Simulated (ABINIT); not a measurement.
ZrS:

```
Zr S
1.0
     0.00000    2.62500    2.62500
     2.62500    0.00000    2.62500
     2.62500    2.62500    0.00000
Zr S
1 1
Cartesian
  0.0000 0.0000 0.0000
  2.6250 2.6250 2.6250
```

* Program: ABINIT 10.8.3 (patched build)
* Task: relaxation of cell and atoms
* Functional: PBEsol
* Potentials or basis: JTH PAW PBE v2.0
* Cutoff: 544 eV
* k mesh: 7 × 7 × 7
* Occupations: fermi-dirac, width 0.05 eV
* Spin: no spin polarisation

At the start: pressure -6.3 GPa; volume 18.09 Å³/atom.

Question: How do energy, volume and symmetry change on relaxing?

Answer: Over 5 steps the energy falls by 17.4 meV/atom and the volume is 17.25 Å³/atom (-4.6 %); space group Fm-3m (No. 225, to 0.05 Å).

The path:
```csv
step,energy change (eV),largest force (eV/Å),pressure (GPa),volume (Å³)
1,0.0000,0.0000,-6.33,36.18
2,-0.0224,0.0000,-3.93,35.48
3,-0.0347,0.0000,0.35,34.41
4,-0.0348,0.0000,-0.01,34.50
5,-0.0348,0.0000,0.00,34.49
```

Final structure:
```xyz
2
Lattice="0.0000 2.5837 2.5837 2.5837 0.0000 2.5837 2.5837 2.5837 0.0000" Properties=species:S:1:pos:R:3 pbc="T T T"
Zr    0.0000    0.0000    0.0000
S     2.5837    2.5837    2.5837
```

Caveat: the PAW data sets were made with another functional, which shifts forces and pressure a little.

The PBEsol cell relaxation behind this (2 atoms in its input) needed 2.4 min of wall time on one thread of Intel Xeon Platinum 8175M (Skylake/Cascade Lake). The command was `abinit run.abi > log 2>&1`. The host was shared with other jobs, which can slow a run.
